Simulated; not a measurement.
# SrCd2Ge2: element swaps in one structure, part 2 of 3

Aim: put other elements on the sites of SrCd2Ge2 (Ge → Sn, Sr → Be), relax each crystal within the symmetry of the start, and see how size, gap and stability follow.

DFT PBEsol, scalar-relativistic, plane waves, PAW. The steps go on from the part before.

**4. Coarse relaxation (BeCd2Sn2)**

Input file input.yaml:

```yaml
crystal:
  lattice:
    - [-2.100553914, 2.100553914, 5.5005712562]
    - [2.100553914, -2.100553914, 5.5005712562]
    - [2.100553914, 2.100553914, -5.5005712562]
  atoms:
    - { symbol: Be, position: [0.0, 0.0, 0.0] }
    - { symbol: Cd, position: [0.75, 0.25, 0.5] }
    - { symbol: Cd, position: [0.25, 0.75, 0.5] }
    - { symbol: Sn, position: [0.3918402122, 0.3918402122, 0.0] }
    - { symbol: Sn, position: [0.6081597878, 0.6081597878, 0.0] }
basis:
  ecutwfc: 420
kpoints:
  mp_grid: { grid: [6, 6, 6] }
hamiltonian:
  xc: pbesol
scf:
  occupations: { method: gaussian, width: 0.1 }
output:
  forces: true
  stress: true
  eigenvalues: true
relax:
  adjacent_minimum: "off"
  f_tol: 0.05
  max_steps: 60
  cell: { stress_tol: 0.5 }
```

Run with:

```bash
dft run input.yaml --threads 1 --pin off --max-ram 2560MiB --backend cpu --events-out ev --progress --plain --runs-dir out
```

What it wrote:

```text
Warning: RAYON_NUM_THREADS=1 ignored (pool sized by the plan → 1); use --threads N
basis.fft_grid_basis auto: the FFT boxes are laid along the combinations [[1, 0, 1], [0, 1, 1], [0, 0, 1]] of the cell's own vectors, 4.201, 4.201 and 6.251 Å long. The dense box has 30×30×45 points. Along the cell's own vectors, as sized, it would have 45×45×45, 2.25 times as many. Of the 16 symmetry operations that the crystal satisfies within crystal.symmetry.tolerance (time reversal apart; of a slab, those that keep its plane) the dense box along the cell's own vectors carries 16, and the one as laid loses 12 of those. basis.fft_grid_basis: typed keeps the cell's own vectors: state it where this run's energies or levels are differenced outside the engine with another run's, or held beside a run that keeps those vectors.
Engine: dft, aarch64-unknown-linux-gnu
Pseudopotentials: kind: paw
Pseudopotential: Be, paw, valence charge 2, recommended cutoff 420 eV (normal), Be.paw
Pseudopotential: Cd, paw, valence charge 20, recommended cutoff 420 eV (normal), Cd.paw
Pseudopotential: Sn, paw, valence charge 14, recommended cutoff 420 eV (normal), Sn.paw
Functional definition: PBEsol
  exchange = pbesol_x
  correlation = pbesol_c
Crystal: 5 atoms, lattice volume = 97.081 Å³
Basis set: ecut = 420 eV, 1895 PW (Γ), FFT grids on a1+a3, a2+a3, a3, exchange–correlation on 60×60×90 points (8 copies of the dense FFT grid, shifted against one another)
Bands: 42, of which v1, the nominal top of the filled ones, is band 35 counted from 1 (34 counted from 0)
Symmetry: 16 space group operations
Space group: I4/mmm (ITA 139), of the structure as read, at distance tolerance 4.6e-5 Å
k-points: 30 of 216
Non-local potential: Be, projectors of the file, l = 0: 2, l = 1: 2, l = 2: 1
Non-local potential: Cd, projectors of the file, l = 0: 3, l = 1: 2, l = 2: 2, l = 3: 1
Non-local potential: Sn, projectors of the file, l = 0: 2, l = 1: 2, l = 2: 2, l = 3: 2
PAW form: soft (Blöchl's): semilocal exchange-correlation on the pseudo side does not see the compensation charge
PAW frozen core: Be, regenerated for the run's functional, and the local potential with it (the file was generated under x = pbe(κ = 0.804, μ = 0.2195149727645171), c = pbe(β = 0.06672455060314922))
PAW frozen core: Cd, regenerated for the run's functional, and the local potential with it (the file was generated under x = pbe(κ = 0.804, μ = 0.2195149727645171), c = pbe(β = 0.06672455060314922))
PAW frozen core: Sn, regenerated for the run's functional, and the local potential with it (the file was generated under x = pbe(κ = 0.804, μ = 0.2195149727645171), c = pbe(β = 0.06672455060314922))
PAW one-centre angular grid: Be, 110 points (default); XC on 64 Gauss nodes
PAW one-centre angular grid: Cd, 590 points (default); XC on 64 Gauss nodes
PAW one-centre angular grid: Sn, 590 points (default); XC on 64 Gauss nodes
Initial density: superposition of atomic densities (neutral atoms: chi_scale 0, normalization atom), corrected by the library's trained network
Initial wavefunctions: pseudopotential atomic-orbital guess
Functional: x = pbesol(κ = 0.804, μ = 0.12345679012345678), c = pbesol(β = 0.046)
SCF iter   1: F=—  HF=-28352.817906 eV  |F-HF|=—  |Δ(HF+E_count)|=         —  Δρ=4.70e-3  dr2=2.05e-2  ethr=1.77e-3  ⟨swp⟩=8.4  Hψ=5638  notcnv=0  defer=6
preconditioner: auto → Kerker (q_TF=auto, 2.584 Å⁻¹)  [metal: Δε(μ)=0.047 eV  Ē_g=16.321 eV  σ=0.100 eV  W_gap=0.26  n_scr=32 (ndim 8)  ℏωp=27.7 eV  f_vac=0.000  D(μ)=1.96/eV (n_scr^D=10)]
SCF iter   2: F=—  HF=-28352.810663 eV  |F-HF|=—  |Δ(HF+E_count)|=   7.24e-3  Δρ=1.83e-3  dr2=4.73e-3  ethr=2.93e-5  ⟨swp⟩=3.0  Hψ=2814  notcnv=0  defer=6
SCF iter   3: F=—  HF=-28352.809468 eV  |F-HF|=—  |Δ(HF+E_count)|=   1.20e-3  Δρ=6.82e-4  dr2=8.58e-4  ethr=6.75e-6  ⟨swp⟩=2.7  Hψ=2028  notcnv=0  defer=6
SCF iter   4: F=—  HF=-28352.809251 eV  |F-HF|=—  |Δ(HF+E_count)|=   2.17e-4  Δρ=1.33e-4  dr2=2.30e-5  ethr=1.23e-6  ⟨swp⟩=2.0  Hψ=1343  notcnv=0  defer=6
SCF iter   5: F=—  HF=-28352.809264 eV  |F-HF|=—  |Δ(HF+E_count)|=   1.31e-5  Δρ=6.03e-5  dr2=4.73e-6  ethr=3.29e-8  ⟨swp⟩=2.0  Hψ=2014  notcnv=0  defer=6
SCF iter   6: F=—  HF=-28352.809264 eV  |F-HF|=—  |Δ(HF+E_count)|=   5.81e-7  Δρ=1.71e-5  dr2=6.96e-7  ethr=6.76e-9  ⟨swp⟩=2.8  Hψ=1891  notcnv=0  defer=6
SCF iter   7: F=-28352.809264 eV  HF=-28352.809264 eV  |F-HF|=5.09e-8  |Δ(HF+E_count)|=   1.14e-7  Δρ=4.44e-6  dr2=7.51e-8  ethr=1.43e-10  ⟨swp⟩=8.2  Hψ=5554  notcnv=0
SCF 1 converged in 7 iterations: F = -28352.809264 eV  dr2 = 7.51e-8
relax step   1: F+E_penalty+E_count = -28352.80926354 eV  Δ(F+E_penalty+E_count) = +0.000e0 eV  max|allowed force component| = 1.046e0 eV/Å  Δτ_max = 0.0000 Å  P = +25.095 GPa  Ω = 97.081 Å³  (7 SCF iters, dr2 threshold 1.00e-7 eV, accepted)
Crystal: 5 atoms, lattice volume = 107.348 Å³
Basis set: ecut = 420 eV, 2051 PW (Γ), FFT grids on a1+a3, a2+a3, a3, exchange–correlation on 60×60×90 points (8 copies of the dense FFT grid, shifted against one another)
Initial density: handed on by an earlier stage of this run
Initial wavefunctions: those handed on with the density
iter 1 solved again at ethr=7.51e-5 eV; its pass at ethr=3.10e-3 eV (dr2=5.26e-2 eV) is discarded
SCF iter   1: F=—  HF=-28354.106456 eV  |F-HF|=—  |Δ(HF+E_count)|=         —  Δρ=5.39e-3  dr2=5.29e-2  ethr=7.51e-5  ⟨swp⟩=1.2  Hψ=6951  notcnv=0
preconditioner: auto → Resta (q_TF=auto, 2.541 Å⁻¹)  ε∞=3.7  [insulator: Δε(μ)=0.115 eV  Ē_g=15.902 eV  σ=0.100 eV  W_gap=0.57  n_scr=32 (ndim 8)  ℏωp=26.3 eV  f_vac=0.000  D(μ)=1.58/eV (n_scr^D=10)  ε∞_Penn≈3.7]
SCF iter   2: F=—  HF=-28354.094446 eV  |F-HF|=—  |Δ(HF+E_count)|=   1.20e-2  Δρ=2.27e-3  dr2=4.27e-3  ethr=7.51e-5  ⟨swp⟩=2.0  Hψ=1724  notcnv=0
preconditioner: auto → Kerker (q_TF=auto, 2.541 Å⁻¹)  [metal: Δε(μ)=0.094 eV  Ē_g=15.827 eV  σ=0.100 eV  W_gap=0.46  n_scr=32 (ndim 8)  ℏωp=26.3 eV  f_vac=0.000  D(μ)=1.45/eV (n_scr^D=10)]
SCF iter   3: F=—  HF=-28354.093754 eV  |F-HF|=—  |Δ(HF+E_count)|=   6.92e-4  Δρ=1.08e-3  dr2=9.21e-4  ethr=6.11e-6  ⟨swp⟩=1.3  Hψ=1309  notcnv=0
SCF iter   4: F=—  HF=-28354.093684 eV  |F-HF|=—  |Δ(HF+E_count)|=   6.96e-5  Δρ=2.74e-4  dr2=1.43e-4  ethr=1.32e-6  ⟨swp⟩=2.0  Hψ=1698  notcnv=0
SCF iter   5: F=—  HF=-28354.093598 eV  |F-HF|=—  |Δ(HF+E_count)|=   8.66e-5  Δρ=4.93e-5  dr2=3.98e-6  ethr=2.04e-7  ⟨swp⟩=3.0  Hψ=2117  notcnv=0
SCF iter   6: F=—  HF=-28354.093597 eV  |F-HF|=—  |Δ(HF+E_count)|=   1.60e-7  Δρ=2.02e-5  dr2=5.78e-7  ethr=7.14e-10  ⟨swp⟩=7.5  Hψ=5769  notcnv=0
SCF iter   7: F=-28354.093597 eV  HF=-28354.093597 eV  |F-HF|=2.04e-8  |Δ(HF+E_count)|=   2.89e-8  Δρ=5.99e-6  dr2=5.39e-8  ethr=7.14e-10  ⟨swp⟩=4.0  Hψ=3990  notcnv=0
SCF 2 converged in 7 iterations: F = -28354.093597 eV  dr2 = 5.39e-8
relax step   2: F+E_penalty+E_count = -28354.09359743 eV  Δ(F+E_penalty+E_count) = -1.284e0 eV  max|allowed force component| = 1.445e-1 eV/Å  Δτ_max = 0.0152 Å  P = +12.129 GPa  Ω = 107.348 Å³  energy of the carried Pulay correction = -4.054e-3 eV  (7 SCF iters, dr2 threshold 5.00e-7 eV, accepted)
Crystal: 5 atoms, lattice volume = 116.292 Å³
Basis set: ecut = 420 eV, 2293 PW (Γ), FFT grids on a1+a3, a2+a3, a3, exchange–correlation on 60×60×90 points (8 copies of the dense FFT grid, shifted against one another)
iter 1 solved again at ethr=3.77e-5 eV; its pass at ethr=3.10e-3 eV (dr2=2.64e-2 eV) is discarded
SCF iter   1: F=—  HF=-28354.644092 eV  |F-HF|=—  |Δ(HF+E_count)|=         —  Δρ=4.04e-3  dr2=2.60e-2  ethr=3.77e-5  ⟨swp⟩=2.0  Hψ=7371  notcnv=0
preconditioner: auto → Kerker (q_TF=auto, 2.507 Å⁻¹)  [metal: Δε(μ)=0.012 eV  Ē_g=15.465 eV  σ=0.100 eV  W_gap=0.07  n_scr=32 (ndim 8)  ℏωp=25.3 eV  f_vac=0.000  D(μ)=2.51/eV (n_scr^D=10)]
SCF iter   2: F=—  HF=-28354.639226 eV  |F-HF|=—  |Δ(HF+E_count)|=   4.87e-3  Δρ=2.07e-3  dr2=7.31e-3  ethr=3.72e-5  ⟨swp⟩=2.4  Hψ=1554  notcnv=0
SCF iter   3: F=—  HF=-28354.637637 eV  |F-HF|=—  |Δ(HF+E_count)|=   1.59e-3  Δρ=5.70e-4  dr2=6.81e-4  ethr=1.04e-5  ⟨swp⟩=2.3  Hψ=1632  notcnv=0
SCF iter   4: F=—  HF=-28354.637533 eV  |F-HF|=—  |Δ(HF+E_count)|=   1.04e-4  Δρ=1.51e-4  dr2=3.53e-5  ethr=9.73e-7  ⟨swp⟩=2.0  Hψ=1739  notcnv=0
SCF iter   5: F=—  HF=-28354.637460 eV  |F-HF|=—  |Δ(HF+E_count)|=   7.22e-5  Δρ=4.45e-5  dr2=3.55e-6  ethr=5.05e-8  ⟨swp⟩=2.0  Hψ=1765  notcnv=0
SCF iter   6: F=-28354.637460 eV  HF=-28354.637460 eV  |F-HF|=2.19e-7  |Δ(HF+E_count)|=   4.10e-7  Δρ=1.33e-5  dr2=3.65e-7  ethr=7.14e-10  ⟨swp⟩=7.2  Hψ=5874  notcnv=0
SCF 3 converged in 6 iterations: F = -28354.637460 eV  dr2 = 3.65e-7
relax step   3: F+E_penalty+E_count = -28354.63745985 eV  Δ(F+E_penalty+E_count) = -5.439e-1 eV  max|allowed force component| = 4.155e-2 eV/Å  Δτ_max = 0.0165 Å  P = +4.826 GPa  Ω = 116.292 Å³  energy of the carried Pulay correction = -7.269e-3 eV  (6 SCF iters, dr2 threshold 5.00e-7 eV, accepted)
[... from here on, the SCF cycles and remarks between the steps are left out ...]
relax step   4: F+E_penalty+E_count = -28354.82386265 eV  Δ(F+E_penalty+E_count) = -1.864e-1 eV  max|allowed force component| = 9.935e-2 eV/Å  Δτ_max = 0.0187 Å  P = +1.375 GPa  Ω = 122.146 Å³  energy of the carried Pulay correction = -9.233e-3 eV  (7 SCF iters, dr2 threshold 5.00e-7 eV, accepted)
relax step   5: F+E_penalty+E_count = -28354.89239862 eV  Δ(F+E_penalty+E_count) = -6.854e-2 eV  max|allowed force component| = 1.752e-1 eV/Å  Δτ_max = 0.0174 Å  P = -0.146 GPa  Ω = 122.948 Å³  energy of the carried Pulay correction = -9.494e-3 eV  (6 SCF iters, dr2 threshold 5.00e-7 eV, accepted)
relax step   6: F+E_penalty+E_count = -28354.91435191 eV  Δ(F+E_penalty+E_count) = -2.195e-2 eV  max|allowed force component| = 1.140e-1 eV/Å  Δτ_max = 0.0178 Å  P = -0.397 GPa  Ω = 122.146 Å³  energy of the carried Pulay correction = -9.233e-3 eV  (5 SCF iters, dr2 threshold 5.00e-7 eV, accepted)
relax step   7: F+E_penalty+E_count = -28354.96777250 eV  Δ(F+E_penalty+E_count) = -5.342e-2 eV  max|allowed force component| = 1.439e-1 eV/Å  Δτ_max = 0.0483 Å  P = -1.578 GPa  Ω = 119.344 Å³  energy of the carried Pulay correction = -8.306e-3 eV  (6 SCF iters, dr2 threshold 5.00e-7 eV, accepted)
relax step   8: F+E_penalty+E_count = -28354.98253378 eV  Δ(F+E_penalty+E_count) = -1.476e-2 eV  max|allowed force component| = 5.532e-2 eV/Å  Δτ_max = 0.0017 Å  P = -0.588 GPa  Ω = 116.818 Å³  energy of the carried Pulay correction = -7.450e-3 eV  (5 SCF iters, dr2 threshold 5.00e-7 eV, accepted)
relax step   9: F+E_penalty+E_count = -28354.98312651 eV  Δ(F+E_penalty+E_count) = -5.927e-4 eV  max|allowed force component| = 4.095e-2 eV/Å  Δτ_max = 0.0084 Å  P = +0.260 GPa  Ω = 116.185 Å³  energy of the carried Pulay correction = -7.232e-3 eV  (5 SCF iters, dr2 threshold 5.00e-7 eV, accepted)
relax step  10: F+E_penalty+E_count = -28354.98464173 eV  Δ(F+E_penalty+E_count) = -1.515e-3 eV  max|allowed force component| = 3.420e-3 eV/Å  Δτ_max = 0.0055 Å  P = -0.001 GPa  Ω = 116.055 Å³  energy of the carried Pulay correction = -7.187e-3 eV  (4 SCF iters, dr2 threshold 5.00e-7 eV, accepted)
relax step  11: F+E_penalty+E_count = -28355.15110283 eV  Δ(F+E_penalty+E_count) = -1.665e-1 eV  max|allowed force component| = 1.231e-2 eV/Å  Δτ_max = 0.0000 Å  P = +2.096 GPa  Ω = 116.055 Å³  stress off target by 5.70e0 GPa  SCF on the basis re-selected at this cell (its energy is not comparable with the rows above)  (7 SCF iters)
relax step  12: F+E_penalty+E_count = -28355.25589572 eV  Δ(F+E_penalty+E_count) = -1.048e-1 eV  max|allowed force component| = 5.837e-2 eV/Å  Δτ_max = 0.0100 Å  P = +1.090 GPa  Ω = 117.360 Å³  energy of the carried Pulay correction = -3.408e-4 eV  (6 SCF iters, dr2 threshold 5.00e-7 eV, accepted)
relax step  13: F+E_penalty+E_count = -28355.37089397 eV  Δ(F+E_penalty+E_count) = -1.150e-1 eV  max|allowed force component| = 9.547e-2 eV/Å  Δτ_max = 0.0257 Å  P = +0.585 GPa  Ω = 117.018 Å³  energy of the carried Pulay correction = -3.511e-4 eV  (5 SCF iters, dr2 threshold 5.00e-7 eV, accepted)
relax step  14: F+E_penalty+E_count = -28355.46775495 eV  Δ(F+E_penalty+E_count) = -9.686e-2 eV  max|allowed force component| = 1.419e-1 eV/Å  Δτ_max = 0.0353 Å  P = +0.840 GPa  Ω = 115.542 Å³  energy of the carried Pulay correction = -1.227e-4 eV  (6 SCF iters, dr2 threshold 5.00e-7 eV, accepted)
relax step  15: F+E_penalty+E_count = -28355.49979643 eV  Δ(F+E_penalty+E_count) = -3.204e-2 eV  max|allowed force component| = 8.771e-2 eV/Å  Δτ_max = 0.0094 Å  P = +0.686 GPa  Ω = 115.483 Å³  energy of the carried Pulay correction = -1.943e-4 eV  (6 SCF iters, dr2 threshold 5.00e-7 eV, accepted)
relax step  16: F+E_penalty+E_count = -28355.50079895 eV  Δ(F+E_penalty+E_count) = -1.003e-3 eV  max|allowed force component| = 5.322e-2 eV/Å  Δτ_max = 0.0010 Å  P = -0.495 GPa  Ω = 117.886 Å³  energy of the carried Pulay correction = -7.276e-4 eV  (5 SCF iters, dr2 threshold 5.00e-7 eV, accepted)
relax step  17: F+E_penalty+E_count = -28355.50316299 eV  Δ(F+E_penalty+E_count) = -2.364e-3 eV  max|allowed force component| = 5.618e-3 eV/Å  Δτ_max = 0.0059 Å  P = -0.006 GPa  Ω = 116.854 Å³  energy of the carried Pulay correction = -4.930e-4 eV  (4 SCF iters, dr2 threshold 5.00e-7 eV, accepted)
Basis set: ecut = 420 eV, 2263 PW (Γ), FFT grids on a1+a3, a2+a3, a3, exchange–correlation on 54×54×120 points (8 copies of the dense FFT grid, shifted against one another)
iter 1 solved again at ethr=2.92e-7 eV; its pass at ethr=3.10e-3 eV (dr2=2.04e-4 eV) is discarded
SCF iter   1: F=—  HF=-28355.509282 eV  |F-HF|=—  |Δ(HF+E_count)|=         —  Δρ=2.66e-4  dr2=1.63e-5  ethr=2.92e-7  ⟨swp⟩=3.0  Hψ=8127  notcnv=0
preconditioner: auto → Kerker (q_TF=auto, 2.505 Å⁻¹)  [metal: Δε(μ)=0.017 eV  Ē_g=15.193 eV  σ=0.100 eV  W_gap=0.10  n_scr=34 (ndim 8)  ℏωp=25.2 eV  f_vac=0.000  D(μ)=1.90/eV (n_scr^D=12)]
SCF iter   2: F=—  HF=-28355.509225 eV  |F-HF|=—  |Δ(HF+E_count)|=   5.69e-5  Δρ=1.22e-4  dr2=3.41e-6  ethr=2.33e-8  ⟨swp⟩=2.0  Hψ=2118  notcnv=0
SCF iter   3: F=—  HF=-28355.509219 eV  |F-HF|=—  |Δ(HF+E_count)|=   5.48e-6  Δρ=3.89e-5  dr2=6.50e-7  ethr=4.88e-9  ⟨swp⟩=2.0  Hψ=1615  notcnv=0
SCF iter   4: F=—  HF=-28355.509220 eV  |F-HF|=—  |Δ(HF+E_count)|=   3.24e-7  Δρ=3.21e-6  dr2=1.50e-8  ethr=9.29e-10  ⟨swp⟩=2.0  Hψ=1718  notcnv=0
SCF iter   5: F=-28355.509220 eV  HF=-28355.509220 eV  |F-HF|=6.73e-10  |Δ(HF+E_count)|=   1.30e-9  Δρ=7.23e-7  dr2=1.12e-9  ethr=7.14e-12  ⟨swp⟩=6.2  Hψ=4665  notcnv=0
SCF 18 converged in 5 iterations: F = -28355.509220 eV  dr2 = 1.12e-9
relax step  18: F+E_penalty+E_count = -28355.50921964 eV  Δ(F+E_penalty+E_count) = -6.057e-3 eV  max|allowed force component| = 5.260e-3 eV/Å  Δτ_max = 0.0000 Å  P = +0.106 GPa  Ω = 116.854 Å³  stress off target by 3.35e-1 GPa  SCF on the basis re-selected at this cell (its energy is not comparable with the rows above)  (5 SCF iters)
basis re-selected at this cell: Δ(F+E_penalty+E_count) = -6.057e-3 eV, ΔP = +0.112 GPa vs the last step (what re-selecting the basis moved, of the pressure what is left beyond the Pulay correction that the steps carried, after the strain that the cell walked since its last selection, with what the two solves' SCF thresholds leave and, on support functions, any second-order correction that the steps lacked; it is no measure of the basis error at this ecutwfc). The dense FFT grid was sized anew with the basis: this SCF ran on 27×27×60 points, the steps before it on 30×30×54, so part of this shift can come from that change (see relax.cell in the input reference). This SCF's stress stands 3.35e-1 GPa from its target on what of the cell is left free (relax.cell.stress_tol is 5.00e-1 GPa) and its largest allowed force component is 5.26e-3 eV/Å (relax.f_tol is 5.00e-2 eV/Å): within both
SCF converged after 5 iterations
Free energy (F): -28355.509220 eV
Harris-Foulkes:  -28355.509220 eV  (|F-HF|=6.73e-10)
Internal energy: -28355.499734 eV  (E = F + TS)
E sigma→0 (E₀):  -28355.504477 eV
Entropy (-TS):   -0.009486 eV (-1.897 meV/atom)
Fermi energy:    10.501742 eV
--- Per-component energies (eV) ---
  E_band       = -1109.756994
  E_kinetic    = 1398.361834
  E_local      = -11333.880406  (includes V_loc(G=0)·N_el)
  E_nonlocal   = 12.834758
  E_hartree    = 5624.947830
  E_xc         = -1128.323990
  E_vxc        = -655.746476  (∫ρ·V_xc dr)
  E_paw        = -16209.477893  (= ΣΔE_a)
  E_vpaw       = -1781.224625  (= ΣTr[D̂ρ^β])
  E_aug_tail   = 0.000023  (compensation charges beyond the density's cutoff)
  E_ewald      = -6721.225021
  E_core_change = 1.263130  (= ΣΔE_core)
  E_smearing   = -0.009486  (= −TS)
  E_closure    = 0.000000  (closes the sum)
  Σ components = -28355.509220   (vs F -28355.509220, Δ=0.00e0)
--- Forces (eV/Å), atoms counted from 1 ---
  atom   1  Be     0.00000000    -0.00000000     0.00000000
  atom   2  Cd     0.00000000    -0.00000000     0.00000000
  atom   3  Cd    -0.00000000     0.00000000    -0.00000000
  atom   4  Sn    -0.00000000     0.00000000     0.00525985
  atom   5  Sn     0.00000000     0.00000000    -0.00525985
  max |Σ_I F_I| component: 6.94e-18 eV/Å
--- Stress (GPa, compression-positive) ---
       -0.009152      -0.000000       0.000000
       -0.000000      -0.009152       0.000000
        0.000000      -0.000000       0.335485
  P = ⅓ Tr σ = 0.1057 GPa (1.057 kbar)
--- Band table (eV; the first three rows and the last of 30) ---
  k-point 0: bands = ["-92.5362", "-92.5183", "-53.6836", "-53.6836", "-53.5789", "-53.5768", "-53.5768", "-53.5589", "-10.9487", "-10.8290", "-10.8290", "-10.7851", "-10.7737", "-10.7416", "-10.7413", "-10.7413", "-10.7317", "-10.7063", "-0.0168", "0.2087", "0.4203", "0.6189", "1.0937", "1.0937", "1.9864", "1.9864", "2.0018", "2.3407", "2.9333", "2.9635", "3.6216", "10.5218", "10.8478", "11.0392", "11.0392", "11.8981", "11.8981", "12.7501", "14.3375", "14.9844", "15.0994", "15.6912"]
  k-point 1: bands = ["-92.5339", "-92.5205", "-53.6864", "-53.6548", "-53.6064", "-53.5764", "-53.5746", "-53.5614", "-10.9437", "-10.8331", "-10.8326", "-10.7688", "-10.7583", "-10.7482", "-10.7440", "-10.7439", "-10.7377", "-10.7000", "0.1677", "0.4939", "0.8369", "0.8698", "1.2247", "1.3177", "1.5531", "1.8258", "2.0111", "2.1497", "2.4596", "3.5836", "4.0843", "8.9844", "9.5356", "10.0376", "10.2060", "11.2753", "11.5296", "13.4583", "14.3992", "14.7927", "15.0274", "15.0302"]
  k-point 2: bands = ["-92.5294", "-92.5250", "-53.6918", "-53.6653", "-53.5969", "-53.5713", "-53.5700", "-53.5663", "-10.9342", "-10.8411", "-10.8397", "-10.7625", "-10.7507", "-10.7502", "-10.7490", "-10.7356", "-10.7263", "-10.6877", "0.3701", "0.7840", "0.9380", "0.9616", "1.2136", "1.5902", "1.7820", "1.8158", "2.0490", "2.0671", "2.6558", "4.8356", "5.6098", "7.6915", "7.8925", "8.5647", "8.8017", "11.0535", "11.2771", "12.0021", "13.0709", "13.1405", "13.4231", "13.7848"]
  k-point 29: bands = ["-92.5362", "-92.5183", "-53.6836", "-53.6836", "-53.5789", "-53.5768", "-53.5768", "-53.5590", "-10.9482", "-10.8284", "-10.8284", "-10.7857", "-10.7731", "-10.7419", "-10.7419", "-10.7415", "-10.7318", "-10.7068", "-0.0168", "0.1890", "0.4511", "1.0848", "1.0947", "1.0947", "1.4701", "1.9862", "1.9862", "2.0017", "2.3407", "2.9635", "6.2850", "6.7594", "10.6384", "10.6384", "12.2035", "13.3283", "13.3283", "13.6141", "13.7828", "13.7828", "14.6123", "16.1589"]
--- Relaxed structure (16 steps of the walk, 16 accepted, 2 SCFs on fresh bases) ---
  F+E_penalty+E_count = -28355.50921964 eV   max|allowed force component| = 5.260e-3 eV/Å   (the final SCF, on the basis selected at the relaxed cell)
  cell:  # Å, volume = 116.8542 Å³
    - [-1.9142945911366651, 1.914294591136665, 7.971988140650408]
    - [1.9142945911366651, -1.914294591136665, 7.971988140650408]
    - [1.9142945911366651, 1.914294591136665, -7.971988140650408]
  atoms:
    - { symbol: Be, position: [-1.537436122812669e-19, -1.5374361228126684e-19, -1.2850473247506635e-34] }
    - { symbol: Cd, position: [0.75, 0.25, 0.49999999999999994] }
    - { symbol: Cd, position: [0.25, 0.75, 0.5] }
    - { symbol: Sn, position: [0.4078309537558947, 0.4078309537558947, -4.938638762607278e-34] }
    - { symbol: Sn, position: [0.5921690462441053, 0.5921690462441053, -6.099430360794293e-34] }
```

It took 2.6 min on 1 thread of Arm Neoverse V1, shared host; peak memory 0.44 GiB.

Relaxation path:

| step | energy from step 1 (eV/cell) | largest force component (eV/Å) | pressure (GPa) | volume (Å³) |
| --- | --- | --- | --- | --- |
| 1 | 0.0000 | 1.0456 | 25.09 | 97.08 |
| 2 | -1.2843 | 0.1445 | 12.13 | 107.35 |
| 3 | -1.8282 | 0.0415 | 4.83 | 116.29 |
| 4 | -2.0146 | 0.0994 | 1.38 | 122.15 |
| 5 | -2.0831 | 0.1752 | -0.15 | 122.95 |
| 6 | -2.1051 | 0.1140 | -0.40 | 122.15 |
| 7 | -2.1585 | 0.1439 | -1.58 | 119.34 |
| 8 | -2.1733 | 0.0553 | -0.59 | 116.82 |
| 9 | -2.1739 | 0.0409 | 0.26 | 116.18 |
| 10 | -2.1754 | 0.0034 | 0.00 | 116.06 |
| 11 | -2.3418 | 0.0123 | 2.10 | 116.06 |
| 12 | -2.4466 | 0.0584 | 1.09 | 117.36 |
| 13 | -2.5616 | 0.0955 | 0.59 | 117.02 |
| 14 | -2.6585 | 0.1419 | 0.84 | 115.54 |
| 15 | -2.6905 | 0.0877 | 0.69 | 115.48 |
| 16 | -2.6915 | 0.0532 | -0.49 | 117.89 |
| 17 | -2.6939 | 0.0056 | -0.01 | 116.85 |
| 18 | -2.7000 | 0.0053 | 0.11 | 116.85 |

Step 1 is the start. Steps 11, 18 each repeat the geometry before them on a plane-wave basis chosen anew, so the energy can jump there without any move.

Lengths and angles in the start's conventional setting:

|  | before | after | change |
| --- | --- | --- | --- |
| a (Å) | 4.201 | 3.829 | -8.9 % |
| b (Å) | 4.201 | 3.829 | -8.9 % |
| c (Å) | 11.001 | 15.944 | +44.9 % |
| volume (Å³/atom) | 19.42 | 23.37 | +20.4 % |
| shortest distance (Å) | 2.380 | 2.707 | +13.8 % |
| space group (0.01 Å) | I4/mmm | I4/mmm | same |

Forces and stress were held to the start's 16 operations: a distortion of lower symmetry was not tested.

(Continued in part 3 of 3.)
